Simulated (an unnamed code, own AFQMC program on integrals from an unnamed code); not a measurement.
# ZrC+ (doublet): quantum Monte Carlo beside coupled cluster at distance Zr1–C2 = 4.669 Å, def2-TZVP

How near does AFQMC come to the top of the ladder for ZrC+ (doublet)?

Program: unnamed code, Gaussian basis, and an in-house AFQMC program on its integrals; all values are calculated. Level of theory: def2-TZVP, frozen cores. These are calculated values, not measurements.

To be run: CCSD(T) on UHF; PBE (unrestricted); PBE0 (unrestricted); B3LYP (unrestricted); wB97M-V (unrestricted); B2PLYP (unrestricted); Phaseless AFQMC, CISD trial on UHF.

6 further runs of the same task are left out: 1 for a known fault of the program, 5 that didn't finish.

### Step 1. What is computed

The geometry derives from a PBE0/def2-TZVP stationary point (not a proven minimum). One bond is set to the value named and the two fragments are kept rigid. No spin-orbit coupling is included. Elements past krypton take def2 core potentials.

2 atoms, charge 1, spin multiplicity 2.

Atoms are counted from 1 here; the program's logs count them from 0.

No contacts short enough for the rule that draws bonds.

### Step 2. CCSD(T) on UHF

The input, in.yaml:

```yaml
crystal:
  periodic: [false, false, false]
  atoms:
    - {symbol: Zr, position_ang: [0.000000, 0.000000, 0.000000]}
    - {symbol: C, position_ang: [0.000000, 0.000000, 4.669000]}
basis:
  gaussian: {orbitals: def2-TZVP}
total_charge: 1
magnetization: {spin_polarized: true, initial_magnetization: 1}
correlation: {method: ccsd_t, electrons: outside_noble_gas, hamiltonian_folder: ham}
```

The run is started by

```bash
$ dft run in.yaml --threads 1 --pin off --events-out ev --progress --plain --max-ram 24576MiB --backend cuda --devices 0, --max-vram 18GiB
```

The log of the run (excerpt; [...] marks lines left out):

```text
Functional definition: HF
  name "HF"
  cite "Fock, Z. Phys. 61, 126 (1930) doi:10.1007/BF01340294"
  parent pbe
[...]
556 factors; integrals over basis functions are off by at most 5.7e-4 eV
[...]
mean field -2284.30107342 eV, -83.9465160932 hartree, gradient 1.7e-10 eV, S^2 2.760075; 70 other end points of the search recorded, 0 dependent functions left out
determinant -2284.30107342 eV, -83.9465160932 hartree, with singles and doubles -2287.07033398 eV, -84.0482845419 hartree
determinant -2284.30067094 eV, -83.9465013026 hartree, with singles and doubles -2287.06991546 eV, -84.0482691616 hartree
determinant -2284.29932912 eV, -83.9464519915 hartree, with singles and doubles -2287.06979505 eV, -84.0482647365 hartree
determinant -2284.29686143 eV, -83.9463613054 hartree, with singles and doubles -2287.06691753 eV, -84.0481589896 hartree
determinant -2284.20365958 eV, -83.9429362007 hartree, with singles and doubles -2286.97064664 eV, -84.0446210996 hartree
determinant -2284.20199672 eV, -83.9428750918 hartree, with singles and doubles -2286.96846509 eV, -84.0445409292 hartree
determinant -2284.06260610 eV, -83.9377525811 hartree, with singles and doubles -2286.96782813 eV, -84.0445175214 hartree
determinant -2284.06043440 eV, -83.9376727725 hartree, with singles and doubles -2286.96675621 eV, -84.0444781289 hartree
[...]
determinant -2283.24789362 eV, -83.9078124496 hartree, with singles and doubles -2286.37592066 eV, -84.0227653231 hartree
determinant -2282.94394919 eV, -83.8966426976 hartree, with singles and doubles -2286.14233933 eV, -84.0141813676 hartree
determinant -2282.92811381 eV, -83.8960607584 hartree, with singles and doubles -2285.90316942 eV, -84.0053920354 hartree
determinant -2282.92315900 eV, -83.8958786723 hartree, with singles and doubles -2286.09931391 eV, -84.0126002123 hartree
determinant -2282.90727204 eV, -83.8952948373 hartree, with singles and doubles -2286.09539708 eV, -84.0124562716 hartree
determinant -2282.67830078 eV, -83.8868802987 hartree, with singles and doubles -2286.06826052 eV, -84.0114590214 hartree
determinant -2282.66516310 eV, -83.8863974981 hartree, with singles and doubles -2286.06371928 eV, -84.0112921340 hartree
determinant -2282.36746285 eV, -83.8754572155 hartree, with singles and doubles -2285.78490448 eV, -84.0010458789 hartree
determinant -2281.76233482 eV, -83.8532191705 hartree, with singles and doubles -2285.29578681 eV, -83.9830711362 hartree
determinant -2281.63383652 eV, -83.8484969451 hartree, with singles and doubles -2285.46828876 eV, -83.9894104658 hartree
5 core orbitals not correlated: weight in the atoms' cores, before any rotation towards them, 0.999 or more for the frozen orbitals, at most 0.000 for the correlated occupied ones
reference -2284.30107342 eV, -83.9465160932 hartree; 4, 3 occupied and 62, 63 virtual orbitals, 556 factors
second order -2.06555565 eV of doubles, -0.00000000 eV of singles
cycle   1  -2.70939424 eV  change    4.5e-7 eV  update   7.2e-6
perturbative correction -0.05800258 eV, -0.0021315556 hartree
Total energy: -2287.06847025 eV, -84.0482160508 hartree
```

Wall time 2.6 min (1 × NVIDIA H100 80GB HBM3 with 1 thread of AMD EPYC 7R13 (Zen 3), shared host); peak host memory 1.6 GiB.

From the report: ⟨S²⟩ of the determinant 2.760 (pure doublet: 0.75); correlation -2.7674 eV; T1 0.008; largest double amplitude 0.08. The determinant is far from a pure spin state, so its energy mixes those of several spin states (harmless only where they are near-degenerate, as at dissociation).

This run also writes the integrals to the folder ham.

### Step 3. PBE (unrestricted)

Changes to in.yaml since step 2:

```diff
@@ -9,2 +9,3 @@
 magnetization: {spin_polarized: true, initial_magnetization: 1}
-correlation: {method: ccsd_t, electrons: outside_noble_gas, hamiltonian_folder: ham}
+hamiltonian: {xc: {name: PBE}}
+output: {orbitals: {seedname: orbitals}}
```

The run is started by

```bash
$ dft run in.yaml --threads 1 --pin off --events-out ev --progress --plain --max-ram 8192MiB --backend cpu
```

The log of the run (excerpt; [...] marks lines left out):

```text
Functional definition: PBE
  name "PBE"
  cite "Perdew, Burke & Ernzerhof, Phys. Rev. Lett. 77, 3865 (1996) doi:10.1103/PhysRevLett.77.3865"
  parent pbe
[...]
501 factors; their error is unknown
[...]
mean field -2298.34978917 eV, -84.4627968746 hartree, gradient 2.3e-6 eV, S^2 2.721869; 58 other end points of the search recorded, 0 dependent functions left out
reference -2298.34983394 eV, -84.4627985200 hartree; 9, 8 occupied and 62, 63 virtual orbitals, 501 factors
Total energy: -2298.34983394 eV, -84.4627985200 hartree
```

Run time: 3.4 min. Hardware: 1 thread of AMD EPYC 7R13 (Zen 3), shared host; peak memory 1.6 GiB.

From the report: ⟨S²⟩ of the determinant 2.722 (pure doublet: 0.75). The determinant is far from a pure spin state, so its energy mixes those of several spin states (harmless only where they are near-degenerate, as at dissociation).

### Step 4. PBE0 (unrestricted)

Changes to in.yaml since step 3:

```diff
@@ -9,3 +9,3 @@
 magnetization: {spin_polarized: true, initial_magnetization: 1}
-hamiltonian: {xc: {name: PBE}}
+hamiltonian: {xc: {name: PBE0}}
 output: {orbitals: {seedname: orbitals}}
```

The command is unchanged.

The log of the run (excerpt; [...] marks lines left out):

```text
Functional definition: PBE0
  name "PBE0"
  cite "Adamo & Barone, J. Chem. Phys. 110, 6158 (1999) doi:10.1063/1.478522"
  cite "Perdew, Burke & Ernzerhof, Phys. Rev. Lett. 77, 3865 (1996) doi:10.1103/PhysRevLett.77.3865"
  parent pbe
[...]
579 factors; their error is unknown
[...]
mean field -2298.24579664 eV, -84.4589752197 hartree, gradient 1.0e-5 eV, S^2 2.742032; 34 other end points of the search recorded, 0 dependent functions left out
reference -2298.24583058 eV, -84.4589764667 hartree; 9, 8 occupied and 62, 63 virtual orbitals, 579 factors
Total energy: -2298.24583058 eV, -84.4589764667 hartree
```

Wall time 2.8 min (1 thread of AMD EPYC 7R13 (Zen 3), shared host); peak memory 1.6 GiB.

From the report: ⟨S²⟩ of the determinant 2.742 (pure doublet: 0.75). The determinant is far from a pure spin state, so its energy mixes those of several spin states (harmless only where they are near-degenerate, as at dissociation).

### Step 5. B3LYP (unrestricted)

Changes to in.yaml since step 4:

```diff
@@ -9,3 +9,2 @@
 magnetization: {spin_polarized: true, initial_magnetization: 1}
-hamiltonian: {xc: {name: PBE0}}
-output: {orbitals: {seedname: orbitals}}
+hamiltonian: {xc: {name: B3LYP}}
```

Same command.

The log of the run (excerpt; [...] marks lines left out):

```text
Functional definition: B3LYP
  name "B3LYP"
  cite "Stephens, Devlin, Chabalowski & Frisch, J. Phys. Chem. 98, 11623 (1994) doi:10.1021/j100096a001"
  cite "Becke, Phys. Rev. A 38, 3098 (1988) doi:10.1103/PhysRevA.38.3098"
  cite "Lee, Yang & Parr, Phys. Rev. B 37, 785 (1988) doi:10.1103/PhysRevB.37.785"
  cite "Vosko, Wilk & Nusair, Can. J. Phys. 58, 1200 (1980) doi:10.1139/p80-159"
[...]
535 factors; their error is unknown
[...]
mean field -2300.42183889 eV, -84.5389432972 hartree, gradient 8.7e-6 eV, S^2 2.725823; 35 other end points of the search recorded, 0 dependent functions left out
reference -2300.42207079 eV, -84.5389518195 hartree; 9, 8 occupied and 62, 63 virtual orbitals, 535 factors
Total energy: -2300.42207079 eV, -84.5389518195 hartree
```

Wall time 2.2 min (1 thread of AMD EPYC 7R13 (Zen 3), shared host); peak memory 1.6 GiB.

From the report: ⟨S²⟩ of the determinant 2.726 (pure doublet: 0.75). The determinant is far from a pure spin state, so its energy mixes those of several spin states (harmless only where they are near-degenerate, as at dissociation).

### Step 6. wB97M-V (unrestricted)

Changes to in.yaml since step 5:

```diff
@@ -9,2 +9,3 @@
 magnetization: {spin_polarized: true, initial_magnetization: 1}
-hamiltonian: {xc: {name: B3LYP}}
+hamiltonian: {xc: {name: wB97M-V}}
+output: {orbitals: {seedname: orbitals}}
```

Launched as before.

The log of the run:

```text
Functional definition: wB97M-V
  name "wB97M-V"
  cite "Mardirossian & Head-Gordon, J. Chem. Phys. 144, 214110 (2016) doi:10.1063/1.4952647"
  cite "Becke, J. Chem. Phys. 107, 8554 (1997) doi:10.1063/1.475007"
  cite "Vydrov & Van Voorhis, J. Chem. Phys. 133, 244103 (2010) doi:10.1063/1.3521275"
  # Of w^i u^j: cxij and so on, Table III.
  parameter omega = 0.3/bohr
  parameter cx = 0.15
  parameter cx01 = 1.007
  parameter cx10 = 0.259
  parameter css00 = 0.443
  parameter css04 = -1.437
  parameter css10 = -4.535
  parameter css20 = -3.390
  parameter css43 = 4.278
  parameter cos00 = 1.000
  parameter cos10 = 1.358
  parameter cos20 = 2.924
  parameter cos21 = -8.812
  parameter cos60 = -1.390
  parameter cos61 = 9.142
  parameter b = 6.0
  parameter c = 0.01
  gx(w, u) = 1 - cx + cx01*u + cx10*w
  gss(w, u) = css00 + css04*u^4 + css10*w + css20*w^2 + css43*w^4*u^3
  gos(w, u) = cos00 + cos10*w + (cos20 + cos21*u)*w^2 + (cos60 + cos61*u)*w^6
  exchange = spin_sum(e_x_unif_sr(omega)*gx(b97_w, b97_u_x)) + cx*exact_x_sr(omega) + exact_x_lr(omega)
  correlation = spin_sum(e_c_pw_mod_same_spin*gss(b97_w, b97_u_same))
      + integral(e_c_pw_mod_opposite_spin*gos(b97_w_opposite, b97_u_opposite)) + vv10(b, c)
532 factors; their error is unknown
135 factors; integrals over basis functions are off by at most 6.3e-5 eV
mean field evaluation 1: about -2210.3094 eV, gradient 7.6e1 eV
mean field evaluation 2: about -2066.9530 eV, gradient 1.1e2 eV
mean field evaluation 4: about -2193.1410 eV, gradient 8.7e1 eV
mean field evaluation 8: about -2264.5056 eV, gradient 3.4e1 eV
mean field evaluation 16: about -2296.0448 eV, gradient 4.6e0 eV
mean field evaluation 32: about -2296.3299 eV, gradient 5.5e-2 eV
mean field evaluation 64: about -2238.6557 eV, gradient 3.2e1 eV
mean field evaluation 96: about -2297.3645 eV, gradient 3.8e-5 eV
mean field evaluation 128: about -2297.4091 eV, gradient 1.6e-2 eV
mean field evaluation 160: about -2297.4089 eV, gradient 4.2e-2 eV
Error: SIGTERM received: run cancelled behind 176 evaluations of the mean field
```

Run time: 5 min. Hardware: 1 thread of AMD EPYC 7R13 (Zen 3), shared host.

The run was cut at its time limit; it gives no energy for the table.

### Step 7. B2PLYP (unrestricted)

Changes to in.yaml since step 6:

```diff
@@ -9,3 +9,3 @@
 magnetization: {spin_polarized: true, initial_magnetization: 1}
-hamiltonian: {xc: {name: wB97M-V}}
-output: {orbitals: {seedname: orbitals}}
+hamiltonian: {xc: {name: B2PLYP}}
+correlation: {electrons: outside_noble_gas}
```

The command is unchanged.

The log of the run (excerpt; [...] marks lines left out):

```text
Functional definition: B2PLYP
  name "B2PLYP"
  cite "Grimme, J. Chem. Phys. 124, 034108 (2006) doi:10.1063/1.2148954"
  cite "Becke, Phys. Rev. A 38, 3098 (1988) doi:10.1103/PhysRevA.38.3098"
  cite "Lee, Yang & Parr, Phys. Rev. B 37, 785 (1988) doi:10.1103/PhysRevB.37.785"
[...]
556 factors; integrals over basis functions are off by at most 5.7e-4 eV
[...]
mean field -2294.28709941 eV, -84.3134957796 hartree, gradient 5.8e-7 eV, S^2 2.747900; 36 other end points of the search recorded, 0 dependent functions left out
5 core orbitals not correlated: weight in the atoms' cores, before any rotation towards them, 1.000 or more for the frozen orbitals, at most 0.000 for the correlated occupied ones
reference -2294.28724868 eV, -84.3135012652 hartree; 4, 3 occupied and 62, 63 virtual orbitals, 556 factors
second order -2.56430996 eV of doubles, -0.00000000 eV of singles
Total energy: -2294.97961237 eV, -84.3389451614 hartree
```

Wall time 4.9 min (1 thread of AMD EPYC 7R13 (Zen 3), shared host); peak memory 1.6 GiB.

From the report: ⟨S²⟩ of the determinant 2.748 (pure doublet: 0.75). The determinant is far from a pure spin state, so its energy mixes those of several spin states (harmless only where they are near-degenerate, as at dissociation).

### Step 8. Phaseless AFQMC, CISD trial on UHF

It reads the integrals that the CCSD(T) run on this determinant wrote.

The run is started by

```bash
$ afqmc ham --method phaseless --trial cisd --walkers 4000 --populations 20 --least-time 60 --time-step 0.005 --steps-per-block 50 --equilibration-blocks 40 --max-blocks 4000 --target-error 0.00032 --factor-cut 1e-05 --start spin_pure --seed 8954 --release-times 0.24,0.5,1,1.5 --release-step 0.02 --release-every 3 --taylor-order 6
```

The log of the run:

```text
orbitals 66  electrons 4 3  factors 454 of 556
reference energy -83.94651609 Eh
CCSD correlation -0.09956843 Eh in 27 cycles, weight of the determinant in the CISD state 0.9406
energy of the start -84.044815 Eh
 block  time / (1/Eh)  mean weight  energy / Eh
     1     0.250  0.9999  -84.045438
     2     0.500  0.9999  -84.046200
     3     0.750  1.0001  -84.046875
     4     1.000  1.0000  -84.047385
     5     1.250  0.9998  -84.047821
     6     1.500  0.9999  -84.048098
     7     1.750  1.0000  -84.048412
     8     2.000  1.0000  -84.048318
     9     2.250  1.0001  -84.048697
    10     2.500  1.0000  -84.048735
    11     2.750  0.9999  -84.048819
    13     3.250  1.0000  -84.049243
    15     3.750  0.9999  -84.048965
    17     4.250  0.9999  -84.048917
    19     4.750  1.0002  -84.048855
    21     5.250  0.9999  -84.048879
    23     5.750  0.9998  -84.049177
    25     6.250  1.0000  -84.048774
    27     6.750  0.9998  -84.048884
    29     7.250  1.0001  -84.049044
    31     7.750  1.0003  -84.048697
    33     8.250  0.9999  -84.048413
    35     8.750  1.0000  -84.048764
    37     9.250  1.0001  -84.048643
    39     9.750  0.9997  -84.048751
    41    10.250  1.0001  -84.048436
    43    10.750  0.9996  -84.048398
    45    11.250  0.9998  -84.048441
    47    11.750  1.0001  -84.048580
    49    12.250  1.0000  -84.048597
    51    12.750  0.9995  -84.048390
    53    13.250  0.9998  -84.048403
    55    13.750  0.9999  -84.048307
    57    14.250  1.0000  -84.048556
    59    14.750  1.0003  -84.048477
    61    15.250  0.9997  -84.048855
    63    15.750  0.9992  -84.048659
    65    16.250  0.9998  -84.048542
    67    16.750  1.0003  -84.048515
    69    17.250  1.0002  -84.048729
    71    17.750  0.9998  -84.048792
    73    18.250  1.0004  -84.048561
    75    18.750  0.9998  -84.048496
    77    19.250  0.9994  -84.047449
    79    19.750  1.0003  -84.048105
    81    20.250  1.0003  -84.048890
    83    20.750  0.9995  -84.048646
    85    21.250  0.9996  -84.048595
    87    21.750  1.0003  -84.048337
    89    22.250  1.0004  -84.048551
error from the spread of 20 populations
released: time / (1/Eh)  energy / Eh  error  mean overlap
  0.24  -84.048731  0.000116  0.9976
  0.50  -84.048734  0.000046  0.9982
  1.00  -84.048858  0.000067  1.0043
  1.50  -84.044755  0.005258  1.0050
energy -84.048518 +/- 0.000043 Eh
```

Hardware: 1 × NVIDIA H100 80GB HBM3 with 2 threads of AMD EPYC 7R13 (Zen 3), shared host.

Energy -2287.0767 ± 0.0012 eV. Caveats: constraint bias not in the error.

### Step 9. AFQMC on the ladder

On the UHF determinant, counted from CCSD(T) (a yardstick, not exact):

```csv
level,energy (eV),from CCSD(T) (kcal/mol),statistical error (kcal/mol)
HF,-2284.3011,+63.82,
MP2,-2286.3666,+16.18,
CCSD,-2287.0105,+1.34,
CCSD(T),-2287.0685,0.00,
"Phaseless AFQMC, CISD trial, step 0.005, 4000 walkers",-2287.0767,-0.19,0.03
```

The functionals' totals stand on their own zeros and serve differences with other points: PBE -2298.350 eV; PBE0 -2298.246 eV; B3LYP -2300.422 eV; B2PLYP -2294.980 eV.

### Step 10. Outcome

| quantity | value |
| --- | --- |
| Phaseless AFQMC, CISD trial on UHF from CCSD(T) | -0.19 ± 0.03 kcal/mol |

In words: On UHF the phaseless walk with the CISD trial lies -0.19 kcal/mol from CCSD(T), 7 times its error bar. Error bars are statistical and leave out the constraint, the time step and what remains of the start. Zr carries a core potential, and spin-orbit coupling is left out.
